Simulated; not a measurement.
**AlCl₃ (singlet): correlated methods under varied settings at a displaced geometry (v1)**

Aim: run AlCl₃ (singlet) at one geometry under a spread of methods and options, and see what each costs and gives.

Program: an electronic-structure code, Gaussian basis. Level of theory: the settings change from run to run. These are calculated values, not measurements.

10 further runs of the same task are left out: 6 that didn't finish, 4 set aside as unsound or not needed.

## (1) The system

The geometry is a PBE0/def2-TZVP stationary point (not a proven minimum) with its atoms shifted at random (size 0.040 Å).

4 atoms, charge 0, spin multiplicity 1.

Atoms are counted from 1 here; the program's logs count them from 0.

Bond lengths: Al1–Cl2 2.069 Å, Al1–Cl3 2.085 Å, Al1–Cl4 2.115 Å. Angles: Cl2–Al1–Cl3 118.7°, Cl2–Al1–Cl4 120.6°, Cl3–Al1–Cl4 120.6°.

## (2) CISD/def2-SVP

in.yaml reads:

```yaml
crystal:
  periodic: [false, false, false]
  atoms:
    - {symbol: Al, position_ang: [0.002486, -0.001962, 0.023633]}
    - {symbol: Cl, position_ang: [2.071373, -0.005019, 0.015979]}
    - {symbol: Cl, position_ang: [-0.996573, 1.827096, -0.033834]}
    - {symbol: Cl, position_ang: [-1.076692, -1.820583, -0.000131]}
basis:
  gaussian: {orbitals: def2-SVP}
hamiltonian: {pseudopotentials: {relativity: scalar}}
correlation: {active_space: {ras: {orbitals: [12, 0, 40], electrons: 24, max_holes: 2, max_particles: 2}, fixed_orbitals: true}}
scf: {lower_state_search: off}
```

The run is started by

```console
dft run in.yaml --threads 1 --pin off --events-out ev --progress --plain --max-ram 2393MiB
```

Log:

```text
Functional definition: HF
  name "HF"
  cite "Fock, Z. Phys. 61, 126 (1930) doi:10.1007/BF01340294"
  parent pbe
  exchange = exact_x
  correlation = 0
these checks for a lower state are left out or cut short: stability, starts, cluster_reference, orbital_swaps, neighbouring_geometries, increment
632 factors; integrals over basis functions are off by at most 1.1e-3 eV
mean field evaluation 1: about -44197.3656 eV, gradient 1.8e1 eV
mean field evaluation 2: about -44197.5382 eV, gradient 1.9e1 eV
mean field evaluation 4: about -44198.7748 eV, gradient 1.1e0 eV
mean field evaluation 8: about -44198.7998 eV, gradient 7.5e-6 eV
mean field -44198.79978512 eV, -1624.2759330807 hartree, gradient 8.0e-6 eV, S^2 0.000000; 0 other end points of the search recorded, 0 dependent functions left out
reference -44198.79978512 eV, -1624.2759330807 hartree; 32, 32 occupied and 40, 40 virtual orbitals, 632 factors
state -44210.28701204 eV, -1624.6980808838 hartree
Total energy: -44210.28701204 eV, -1624.6980808838 hartree
Relativity: scalar
Checks for a lower state left out: stability, starts, cluster_reference, orbital_swaps, neighbouring_geometries, increment
```

It took 15 s on 1 thread of Arm Neoverse V1, shared host; peak memory 0.26 GiB.

From the report: 334,321 determinants.

## (3) CCSDT on UHF/STO-3G

in.yaml reads:

```yaml
crystal:
  periodic: [false, false, false]
  atoms:
    - {symbol: Al, position_ang: [0.002486, -0.001962, 0.023633]}
    - {symbol: Cl, position_ang: [2.071373, -0.005019, 0.015979]}
    - {symbol: Cl, position_ang: [-0.996573, 1.827096, -0.033834]}
    - {symbol: Cl, position_ang: [-1.076692, -1.820583, -0.000131]}
basis:
  gaussian: {orbitals: STO-3G}
magnetization: {spin_polarized: true, initial_magnetization: 0}
correlation: {method: ccsdt, electrons: outside_noble_gas, diis_vectors: 1}
accuracy: high
scf: {lower_state_search: off}
```

Launched as before.

Log (excerpt; [...] marks lines left out):

```text
Functional definition: HF
  name "HF"
  cite "Fock, Z. Phys. 61, 126 (1930) doi:10.1007/BF01340294"
  parent pbe
[...]
675 factors; integrals over basis functions are off by at most 8.7e-9 eV
[...]
mean field -43620.51611903 eV, -1603.0244003264 hartree, gradient 6.9e-8 eV, S^2 0.000000; 0 other end points of the search recorded, 0 dependent functions left out
20 core orbitals not correlated: weight in the atoms' cores, before any rotation towards them, 0.999 or more for the frozen orbitals, at most 0.000 for the correlated occupied ones
reference -43620.51611903 eV, -1603.0244003264 hartree; 12, 12 occupied and 4, 4 virtual orbitals, 675 factors
second order -0.91319533 eV of doubles, -0.00000000 eV of singles
cycle   1  -1.02756006 eV  change   -1.1e-1 eV  update   5.6e-2
[...]
cycle  29  -1.17198533 eV  change    2.6e-9 eV  update   2.6e-9
Total energy: -43621.68810436 eV, -1603.0674699931 hartree
Checks for a lower state left out: stability, starts, cluster_reference, orbital_swaps, neighbouring_geometries, increment
```

It took 2.4 s on 1 thread of Arm Neoverse V1, shared host.

From the report: ⟨S²⟩ of the determinant 0.000 (pure singlet: 0.00); correlation -1.1720 eV; T1 0.008; largest double amplitude 0.04.

## (4) CISD/STO-3G

Edit in.yaml of step 3 so:

```diff
@@ -9,5 +9,3 @@
   gaussian: {orbitals: STO-3G}
-magnetization: {spin_polarized: true, initial_magnetization: 0}
-correlation: {method: ccsdt, electrons: outside_noble_gas, diis_vectors: 1}
-accuracy: high
-scf: {lower_state_search: off}
+correlation: {active_space: {ras: {orbitals: [32, 0, 4], electrons: 64, max_holes: 2, max_particles: 2}, fixed_orbitals: true}}
+output: {forces: true}
```

Launched as before.

Log (excerpt; [...] marks lines left out):

```text
Functional definition: HF
  name "HF"
  cite "Fock, Z. Phys. 61, 126 (1930) doi:10.1007/BF01340294"
  parent pbe
[...]
380 factors; integrals over basis functions are off by at most 9.9e-6 eV
[...]
mean field -43620.51598478 eV, -1603.0243953930 hartree, gradient 5.1e-6 eV, S^2 0.000000; 0 other end points of the search recorded, 0 dependent functions left out
reference -43620.51598478 eV, -1603.0243953930 hartree; 32, 32 occupied and 4, 4 virtual orbitals, 380 factors
state -43621.83016036 eV, -1603.0726904548 hartree
[...]
Total energy: -43621.83016036 eV, -1603.0726904548 hartree
Atom 0 at     0.002486    -0.001962     0.023633 Å, force    -0.614654    -0.453876    -0.127588 eV/Å
Atom 1 at     2.071373    -0.005019     0.015979 Å, force    -0.207184    -0.056130     0.034509 eV/Å
Atom 2 at    -0.996573     1.827096    -0.033834 Å, force     0.215322    -0.524712     0.048079 eV/Å
Atom 3 at    -1.076692    -1.820583    -0.000131 Å, force     0.606516     1.034718     0.045000 eV/Å
Dipole moment:     0.008419    -0.002003     0.041560 e Å
```

Run time: 1.1 s. Hardware: 1 thread of Arm Neoverse V1, shared host.

From the report: 22,593 determinants.

## (5) CCSDT on RHF/6-31G

Edit in.yaml of step 4 so:

```diff
@@ -8,4 +8,6 @@
 basis:
-  gaussian: {orbitals: STO-3G}
-correlation: {active_space: {ras: {orbitals: [32, 0, 4], electrons: 64, max_holes: 2, max_particles: 2}, fixed_orbitals: true}}
+  gaussian: {orbitals: 6-31G}
+magnetization: {spin_polarized: false}
+correlation: {method: ccsdt, electrons: outside_noble_gas}
+scf: {lower_state_search: off}
 output: {forces: true}
```

Launched as before.

Log (excerpt; [...] marks lines left out):

```text
Functional definition: HF
  name "HF"
  cite "Fock, Z. Phys. 61, 126 (1930) doi:10.1007/BF01340294"
  parent pbe
[...]
1045 factors; integrals over basis functions are off by at most 6.5e-8 eV
[...]
mean field -44095.08770302 eV, -1620.4645843621 hartree, gradient 2.3e-6 eV, S^2 0.000000; 0 other end points of the search recorded, 0 dependent functions left out
20 core orbitals not correlated: weight in the atoms' cores, before any rotation towards them, 1.000 or more for the frozen orbitals, at most 0.000 for the correlated occupied ones
reference -44095.08770302 eV, -1620.4645843621 hartree; 12, 12 occupied and 20, 20 virtual orbitals, 1045 factors
second order -4.08639532 eV of doubles, -0.00000000 eV of singles
cycle   1  -4.40339039 eV  change   -3.2e-1 eV  update   8.3e-2
[...]
cycle  11  -4.71233414 eV  change    4.0e-7 eV  update   2.0e-6
[...]
Total energy: -44099.80003716 eV, -1620.6377594476 hartree
Atom 0 at     0.002486    -0.001962     0.023633 Å, force    -0.614670    -0.479723    -0.016129 eV/Å
Atom 1 at     2.071373    -0.005019     0.015979 Å, force     2.288195    -0.058225     0.023751 eV/Å
Atom 2 at    -0.996573     1.827096    -0.033834 Å, force    -0.987756     1.678759    -0.022674 eV/Å
Atom 3 at    -1.076692    -1.820583    -0.000131 Å, force    -0.685770    -1.140811     0.015052 eV/Å
Dipole moment:     0.014490     0.004312     0.033156 e Å
Checks for a lower state left out: starts, cluster_reference, orbital_swaps, neighbouring_geometries, increment
```

Wall time 37 s (1 thread of Arm Neoverse V1, shared host); peak memory 0.43 GiB.

From the report: correlation -4.7123 eV; T1 0.011; largest double amplitude 0.02.

## (6) The runs in one table

```tsv
level	correlated	functions	energy (eV)	time
CISD/def2-SVP (relativity set)	valence	72	-44210.2870	15 s
CCSDT on UHF/STO-3G	outside noble gas	36	-43621.6881	2.4 s
CISD/STO-3G	all	36	-43621.8302	1.1 s
CCSDT on RHF/6-31G	outside noble gas	52	-44099.8000	37 s
```

## (7) Results

| quantity | value |
| --- | --- |
| runs | 4 |
| quickest | CISD/STO-3G, 1.1 s |
| slowest | CCSDT on RHF/6-31G, 37 s |

In words: Total energies in different bases, with other cores or another treatment of relativity can't be set against each other. CCSDT on RHF/6-31G took 32 times as long as CISD/STO-3G; the jobs differ in more than the method.
